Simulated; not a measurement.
**CH6Ge (methyl germane): a chain of runs**

We compute a geometry optimisation (singlet CH6Ge, CAM-B3LYP-D3(BJ)-ATM/6-31G**), then a geometry optimisation (singlet CH6Ge, CAM-B3LYP-D3(BJ)-ATM/6-31G**), then a band of images between two shapes (singlet CH6Ge, CAM-B3LYP-D3(BJ)-ATM/6-31G**), then a transition-state search (singlet CH6Ge, CAM-B3LYP-D3(BJ)-ATM/6-31G**), then the harmonic vibrations (singlet CH6Ge, CAM-B3LYP-D3(BJ)-ATM/6-31G**), then a single-point energy (singlet CH6Ge, CCSD(T)/3-21G) of CH6Ge. 

The calculation is run with an electronic-structure code.

**The experiment to reproduce.**

NIST CCCBDB quotes, for the gas: dipole moment 0.64 D.

How close the calculation comes is told below.

**1. Starting point**

CH6Ge has 8 atoms, charge 0, and is taken as a singlet. SMILES: `[CH3][GeH3]`. Geometry: relaxed at PBE0-D4/def2-TZVP. The run starts from this shape.

Bond lengths: C1–Ge2 1.953 Å, C1–H3 1.090 Å, C1–H4 1.090 Å, C1–H5 1.091 Å, Ge2–H6 1.539 Å, Ge2–H7 1.539 Å, Ge2–H8 1.539 Å. Some angles: C1–Ge2–H6 110.4°, C1–Ge2–H7 110.4°, C1–Ge2–H8 110.4°, Ge2–C1–H3 110.3°, Ge2–C1–H4 110.3°, Ge2–C1–H5 110.3°, H6–Ge2–H7 108.5°, H6–Ge2–H8 108.5°, H7–Ge2–H8 108.5°, H3–C1–H4 108.6°.

**2. A structure relaxation at CAM-B3LYP-D3(BJ)-ATM/6-31G(d,p) (Cartesian functions) (run 1)**

job.yaml reads:

```yaml
crystal:
  periodic: [false, false, false]
  atoms:
    - {symbol: C, position_ang: [-0.310900, 0.190300, -0.971400]}
    - {symbol: Ge, position_ang: [0.296900, -0.181900, 0.846700]}
    - {symbol: H, position_ang: [-1.380100, 0.404200, -0.976500]}
    - {symbol: H, position_ang: [0.218800, 1.052200, -1.378400]}
    - {symbol: H, position_ang: [-0.124600, -0.669400, -1.616000]}
    - {symbol: H, position_ang: [0.030700, 1.028200, 1.760100]}
    - {symbol: H, position_ang: [1.807100, -0.479600, 0.857700]}
    - {symbol: H, position_ang: [-0.445700, -1.401200, 1.422100]}
basis:
  gaussian: {orbitals: 6-31G_st__st_.json}
hamiltonian: {xc: {name: CAM-B3LYP}, dispersion: d3bjatm}
relax: {}
```

The basis set 6-31G** is read from a file made from the Basis Set Exchange's data (not shown).

The run is started by

```console
$ dft run job.yaml --threads 1 --pin off --max-ram 2610MiB --events-out events.jsonl --progress --plain --runs-dir runs
```

The log of the run:

```text
Warning: RAYON_NUM_THREADS=1 ignored (pool sized by the plan → 1); use --threads N
The last accepted step is kept in runs//last_step.txt (removed where the run ends without a failure and the disk answers)
[... 39 lines left out ...]
Total energy: -57648.05435059 eV, -2118.5269221296 hartree
[... 8 lines left out ...]
Dipole moment:    -0.045923     0.028117    -0.137377 e Å
```

Wall time 14 s (1 thread of Arm Neoverse V1, shared host); peak memory 0.17 GiB.

Step by step:

| step | energy from the first frame kept (eV) | largest force (eV/Å) |
| --- | --- | --- |
| 1 | 0.0000 | 0.0859 |
| 2 | -0.0007 | 0.0241 |
| 3 | -0.0007 | 0.0011 |

After the run. Bond lengths: C1–Ge2 1.953 Å, C1–H3 1.091 Å, C1–H4 1.091 Å, C1–H5 1.091 Å, Ge2–H6 1.534 Å, Ge2–H7 1.534 Å, Ge2–H8 1.534 Å. Some angles: C1–Ge2–H6 110.5°, C1–Ge2–H7 110.5°, C1–Ge2–H8 110.5°, Ge2–C1–H3 110.3°, Ge2–C1–H4 110.3°, Ge2–C1–H5 110.3°, H6–Ge2–H7 108.5°, H6–Ge2–H8 108.5°, H7–Ge2–H8 108.5°, H3–C1–H4 108.6°.

**3. Rotamer: a geometry optimisation at CAM-B3LYP-D3(BJ)-ATM/6-31G(d,p) (Cartesian functions) (run 2)**

in.yaml reads:

```yaml
crystal:
  periodic: [false, false, false]
  atoms:
    - {symbol: C, position_ang: [-0.310900, 0.190300, -0.971400]}
    - {symbol: Ge, position_ang: [0.296900, -0.181900, 0.846700]}
    - {symbol: H, position_ang: [-0.732749, 1.194009, -1.031224]}
    - {symbol: H, position_ang: [0.522831, 0.120509, -1.670774]}
    - {symbol: H, position_ang: [-1.076186, -0.527460, -1.268822]}
    - {symbol: H, position_ang: [0.030700, 1.028200, 1.760100]}
    - {symbol: H, position_ang: [1.807100, -0.479600, 0.857700]}
    - {symbol: H, position_ang: [-0.445700, -1.401200, 1.422100]}
basis:
  gaussian:
    orbitals: 6-31G_st__st_.json
hamiltonian:
  xc: {name: CAM-B3LYP}
  dispersion: d3bjatm
relax: {}
```

The basis set 6-31G** is read from a file made from the Basis Set Exchange's data (not shown).

The run is started by

```console
$ dft run in.yaml --threads 1 --pin off --max-ram 2610MiB --events-out events.jsonl --progress --plain --runs-dir runs
```

The log of the run (excerpt; [...] marks lines left out):

```text
Warning: RAYON_NUM_THREADS=1 ignored (pool sized by the plan → 1); use --threads N
[... 1 set-up line as earlier in the session ...]
[... 103 lines left out ...]
Total energy: -57648.05355271 eV, -2118.5268928079 hartree
[... 8 lines left out ...]
Dipole moment:    -0.046037     0.028138    -0.137729 e Å
```

It took 44 s on 1 thread of Arm Neoverse V1, shared host; peak memory 0.17 GiB.

Step by step:

| step | energy from the first frame kept (eV) | largest force (eV/Å) |
| --- | --- | --- |
| 1 | 0.0000 | 0.1748 |
| 2 | -0.0018 | 0.0822 |
| 3 | -0.0021 | 0.0286 |
| 4 | -0.0021 | 0.0045 |
| 5 | -0.0022 | 0.0105 |
| 6 | -0.0022 | 0.0039 |
| 7 | -0.0054 | 0.3162 |
| 8 | -0.0078 | 0.2393 |
| 9 | -0.0268 | 0.1861 |
| 10 | -0.0343 | 0.2672 |
| 11 | -0.0393 | 0.3688 |
| 12 | -0.0480 | 0.0066 |

After the run. Bond lengths: C1–Ge2 1.954 Å, C1–H3 1.091 Å, C1–H4 1.091 Å, C1–H5 1.091 Å, Ge2–H6 1.534 Å, Ge2–H7 1.534 Å, Ge2–H8 1.534 Å. Some angles: C1–Ge2–H6 110.5°, C1–Ge2–H7 110.5°, C1–Ge2–H8 110.5°, Ge2–C1–H3 110.3°, Ge2–C1–H4 110.3°, Ge2–C1–H5 110.3°, H6–Ge2–H7 108.4°, H6–Ge2–H8 108.4°, H7–Ge2–H8 108.4°, H3–C1–H4 108.6°.

**4. A band of images between two shapes at CAM-B3LYP-D3(BJ)-ATM/6-31G(d,p) (Cartesian functions) (run 3)**

input.yaml reads:

```yaml
crystal:
  periodic: [false, false, false]
  atoms:
    - symbol: C
      position_ang: [-0.310875, 0.190253, -0.971367]
    - symbol: Ge
      position_ang: [0.297133, -0.182019, 0.847392]
    - symbol: H
      position_ang: [-1.380825, 0.403736, -0.977047]
    - symbol: H
      position_ang: [0.218379, 1.052995, -1.378762]
    - symbol: H
      position_ang: [-0.124023, -0.669340, -1.616812]
    - symbol: H
      position_ang: [0.032808, 1.023585, 1.758853]
    - symbol: H
      position_ang: [1.802296, -0.479406, 0.859684]
    - symbol: H
      position_ang: [-0.442692, -1.397003, 1.422357]
basis:
  gaussian:
    orbitals: 6-31G_st__st_.json
total_charge: 0
hamiltonian:
  xc: {name: CAM-B3LYP}
  dispersion: d3bjatm
neb:
  images: 3
  max_iterations: 60
  climbing: true
  final_atoms:
    - {symbol: C, position_ang: [-0.311060, 0.190337, -0.971809]}
    - {symbol: Ge, position_ang: [0.297107, -0.182028, 0.847339]}
    - {symbol: H, position_ang: [-0.123906, 1.234416, -1.227663]}
    - {symbol: H, position_ang: [0.218038, -0.443242, -1.685410]}
    - {symbol: H, position_ang: [-1.381156, -0.003505, -1.060746]}
    - {symbol: H, position_ang: [-0.352679, 0.790384, 1.840715]}
    - {symbol: H, position_ang: [1.820760, -0.030211, 0.946132]}
    - {symbol: H, position_ang: [-0.075109, -1.613292, 1.255822]}
```

The basis set 6-31G** is read from a file made from the Basis Set Exchange's data (not shown).

The run is started by

```console
$ dft run input.yaml --threads 1 --pin off --max-ram 2610MiB --events-out events.jsonl --progress --plain --runs-dir runs
```

The log of the run:

```text
Warning: RAYON_NUM_THREADS=1 ignored (pool sized by the plan → 1); use --threads N
[... 292 lines left out ...]
Total energy: -57648.00748791 eV, -2118.5251999577 hartree
[... 8 lines left out ...]
Dipole moment:    -0.048570     0.029733    -0.145284 e Å
this run last wrote the band of iteration 5 to runs//neb_band.json
```

Run time: 2.2 min. Hardware: 1 thread of Arm Neoverse V1, shared host; peak memory 0.17 GiB.

**5. Saddle: a saddle-point search at CAM-B3LYP-D3(BJ)-ATM/6-31G(d,p) (Cartesian functions) (run 4)**

input.yaml reads:

```yaml
crystal:
  periodic: [false, false, false]
  atoms:
    - symbol: C
      position_ang: [-0.313808, 0.192039, -0.980146]
    - symbol: Ge
      position_ang: [0.297391, -0.182177, 0.848164]
    - symbol: H
      position_ang: [-0.990194, 1.046960, -0.987091]
    - symbol: H
      position_ang: [0.535196, 0.416662, -1.626035]
    - symbol: H
      position_ang: [-0.841149, -0.670326, -1.388403]
    - symbol: H
      position_ang: [-0.303829, 0.818423, 1.843581]
    - symbol: H
      position_ang: [1.825344, -0.086319, 0.946626]
    - symbol: H
      position_ang: [-0.116750, -1.592461, 1.287602]
basis:
  gaussian:
    orbitals: 6-31G_st__st_.json
hamiltonian:
  xc: {name: CAM-B3LYP}
  dispersion: d3bjatm
saddle:
  max_steps: 60
```

The basis set 6-31G** is read from a file made from the Basis Set Exchange's data (not shown).

The run is started by

```console
$ dft run input.yaml --threads 1 --pin off --max-ram 2610MiB --events-out events.jsonl --progress --plain --runs-dir runs
```

The log of the run:

```text
Warning: RAYON_NUM_THREADS=1 ignored (pool sized by the plan → 1); use --threads N
[... 356 lines left out ...]
Total energy: -57648.00763226 eV, -2118.5252052627 hartree
[... 8 lines left out ...]
Dipole moment:    -0.047738     0.029209    -0.142910 e Å
```

Run time: 2.4 min. Hardware: 1 thread of Arm Neoverse V1, shared host; peak memory 0.17 GiB.

After the run. Bond lengths: C1–Ge2 1.962 Å, C1–H3 1.090 Å, C1–H4 1.090 Å, C1–H5 1.090 Å, Ge2–H6 1.534 Å, Ge2–H7 1.534 Å, Ge2–H8 1.534 Å. Some angles: C1–Ge2–H6 110.8°, C1–Ge2–H7 110.8°, C1–Ge2–H8 110.8°, Ge2–C1–H3 110.4°, Ge2–C1–H4 110.5°, Ge2–C1–H5 110.4°, H6–Ge2–H7 108.1°, H6–Ge2–H8 108.1°, H7–Ge2–H8 108.1°, H3–C1–H4 108.5°.

**6. Saddle: the harmonic vibrations at CAM-B3LYP-D3(BJ)-ATM/6-31G(d,p) (Cartesian functions) (run 5)**

in.yaml reads:

```yaml
crystal:
  periodic: [false, false, false]
  atoms:
    - {symbol: C, position_ang: [-0.312814, 0.191402, -0.977319]}
    - {symbol: Ge, position_ang: [0.297838, -0.182483, 0.849192]}
    - {symbol: H, position_ang: [-0.984573, 1.050361, -0.985711]}
    - {symbol: H, position_ang: [0.536263, 0.410268, -1.625628]}
    - {symbol: H, position_ang: [-0.845977, -0.668459, -1.384176]}
    - {symbol: H, position_ang: [-0.309485, 0.817905, 1.841262]}
    - {symbol: H, position_ang: [1.825721, -0.081037, 0.944051]}
    - {symbol: H, position_ang: [-0.114772, -1.595157, 1.282626]}
basis:
  gaussian: {orbitals: 6-31G_st__st_.json}
total_charge: 0
hamiltonian: {xc: {name: CAM-B3LYP}, dispersion: d3bjatm}
phonons: {temperatures: {t_min: 200, t_max: 1000, t_step: 200}}
```

The basis set 6-31G** is read from a file made from the Basis Set Exchange's data (not shown).

The run is started by

```console
$ dft run in.yaml --threads 1 --pin off --max-ram 2610MiB --events-out events.jsonl --progress --plain --runs-dir runs
```

The log of the run:

```text
Warning: RAYON_NUM_THREADS=1 ignored (pool sized by the plan → 1); use --threads N
[... 314 lines left out ...]
WARN: phonons: modes at or below zero, which the zero-point energy, F, S and C_V leave out: 1, the lowest at -163.99 cm⁻¹. A minimum has none, and a first-order saddle one
Total energy: -57648.00763215 eV, -2118.5252052585 hartree
[... 8 lines left out ...]
Dipole moment:    -0.047738     0.029208    -0.142910 e Å
Vibrations: -163.99 535.15 535.26 605.19 862.86 862.91 871.29 915.15 915.19 1315.53 1496.31 1496.34 2166.26 2166.33 2169.07 3097.53 3188.44 3188.47 cm⁻¹, zero-point energy 1.635803 eV
```

It took 2.1 min on 1 thread of Arm Neoverse V1, shared host; peak memory 0.17 GiB.

**7. Saddle: the energy at CCSD(T)/3-21G (run 6)**

run.yaml reads:

```yaml
crystal:
  periodic: [false, false, false]
  atoms:
    - symbol: C
      position_ang: [-0.312814, 0.191402, -0.977319]
    - symbol: Ge
      position_ang: [0.297838, -0.182483, 0.849192]
    - symbol: H
      position_ang: [-0.984573, 1.050361, -0.985711]
    - symbol: H
      position_ang: [0.536263, 0.410268, -1.625628]
    - symbol: H
      position_ang: [-0.845977, -0.668459, -1.384176]
    - symbol: H
      position_ang: [-0.309485, 0.817905, 1.841262]
    - symbol: H
      position_ang: [1.825721, -0.081037, 0.944051]
    - symbol: H
      position_ang: [-0.114772, -1.595157, 1.282626]
basis:
  gaussian:
    orbitals: 3-21G.json
scf:
  omitted_lower_state_checks: [cluster_reference]
magnetization:
  spin_polarized: false
correlation:
  method: ccsd_t
```

The basis set 3-21G is read from a file made from the Basis Set Exchange's data (not shown).

The run is started by

```console
$ dft run run.yaml --threads 1 --pin off --max-ram 2610MiB --events-out events.jsonl --progress --plain --runs-dir runs
```

The log of the run (excerpt; [...] marks lines left out):

```text
Warning: RAYON_NUM_THREADS=1 ignored (pool sized by the plan → 1); use --threads N
Functional definition: HF
  name "HF"
[...]
443 factors; integrals over basis functions are off by at most 9.3e-4 eV
[...]
mean field -57320.23890529 eV, -2106.4799267161 hartree, gradient 2.9e-6 eV, S^2 0.000000; 0 other end points of the search recorded, 0 dependent functions left out
10 core orbitals not correlated: weight in the atoms' cores, before any rotation towards them, 1.000 or more for the frozen orbitals, at most 0.000 for the correlated occupied ones
reference -57320.23890529 eV, -2106.4799267161 hartree; 12, 12 occupied and 22, 22 virtual orbitals, 443 factors
second order -4.12602342 eV of doubles, -0.00000000 eV of singles
cycle   1  -4.72909920 eV  change   -6.0e-1 eV  update   6.2e-2
[...]
cycle   7  -5.03695555 eV  change   -2.2e-5 eV  update   2.3e-5
perturbative correction -0.09334054 eV, -0.0034302016 hartree
Total energy: -57325.36920138 eV, -2106.6684616200 hartree
Checks for a lower state left out: cluster_reference
```

It took 0.56 s on 1 thread of Arm Neoverse V1, shared host; peak memory 0.084 GiB.

**8. Outcome**

```
                                                    quantity                  value
run 1, CAM-B3LYP-D3(BJ)-ATM/6-31G**: total energy at the end         -2118.52692 Eh
          run 1, CAM-B3LYP-D3(BJ)-ATM/6-31G**: dipole moment                 0.71 D
      run 1, CAM-B3LYP-D3(BJ)-ATM/6-31G**: dispersion energy           -8.38 kJ/mol
                            rotamer: total energy at the end         -2118.52689 Eh
                                      rotamer: dipole moment                 0.71 D
                                  rotamer: dispersion energy           -8.38 kJ/mol
           run 3, CAM-B3LYP-D3(BJ)-ATM/6-31G**: total energy         -2118.52520 Eh
          run 3, CAM-B3LYP-D3(BJ)-ATM/6-31G**: dipole moment                 0.75 D
      run 3, CAM-B3LYP-D3(BJ)-ATM/6-31G**: dispersion energy           -8.36 kJ/mol
                      saddle, run 4: total energy at the end         -2118.52521 Eh
                                saddle, run 4: dipole moment                 0.74 D
                            saddle, run 4: dispersion energy           -8.36 kJ/mol
                                 saddle, run 5: total energy         -2118.52521 Eh
                                saddle, run 5: dipole moment                 0.74 D
                            saddle, run 5: dispersion energy           -8.36 kJ/mol
                     saddle, run 5: largest force on an atom             0.001 eV/Å
                   saddle, run 5: lowest harmonic wavenumber  164i cm⁻¹ (imaginary)
                  saddle, run 5: highest harmonic wavenumber              3188 cm⁻¹
                                 saddle, run 6: total energy         -2106.66846 Eh
 saddle, run 6: correlation energy (10 core orbitals frozen)             -188.5 mEh
                               saddle, run 6: (T) correction              -3.43 mEh
                                saddle, run 6: T1 diagnostic                  0.006
```

What this shows: The optimisation (run 1, CAM-B3LYP-D3(BJ)-ATM/6-31G**) took 2 steps and changed the energy by -0.001 eV. Mulliken charges (run 1, CAM-B3LYP-D3(BJ)-ATM/6-31G**) run from -0.43 on C1 to +0.12 on H3; they depend strongly on the basis. At CAM-B3LYP-D3(BJ)-ATM/6-31G**: Experiment gives 0.64 D for the dipole moment (NIST CCCBDB), so the computed value is 0.07 D (11 %) too high. The optimisation (rotamer) took 11 steps and changed the energy by -0.048 eV. Mulliken charges (run 3, CAM-B3LYP-D3(BJ)-ATM/6-31G**) run from -0.44 on C1 to +0.13 on H3; they depend strongly on the basis. Mulliken charges (saddle, run 4) run from -0.44 on C1 to +0.13 on H3; they depend strongly on the basis.
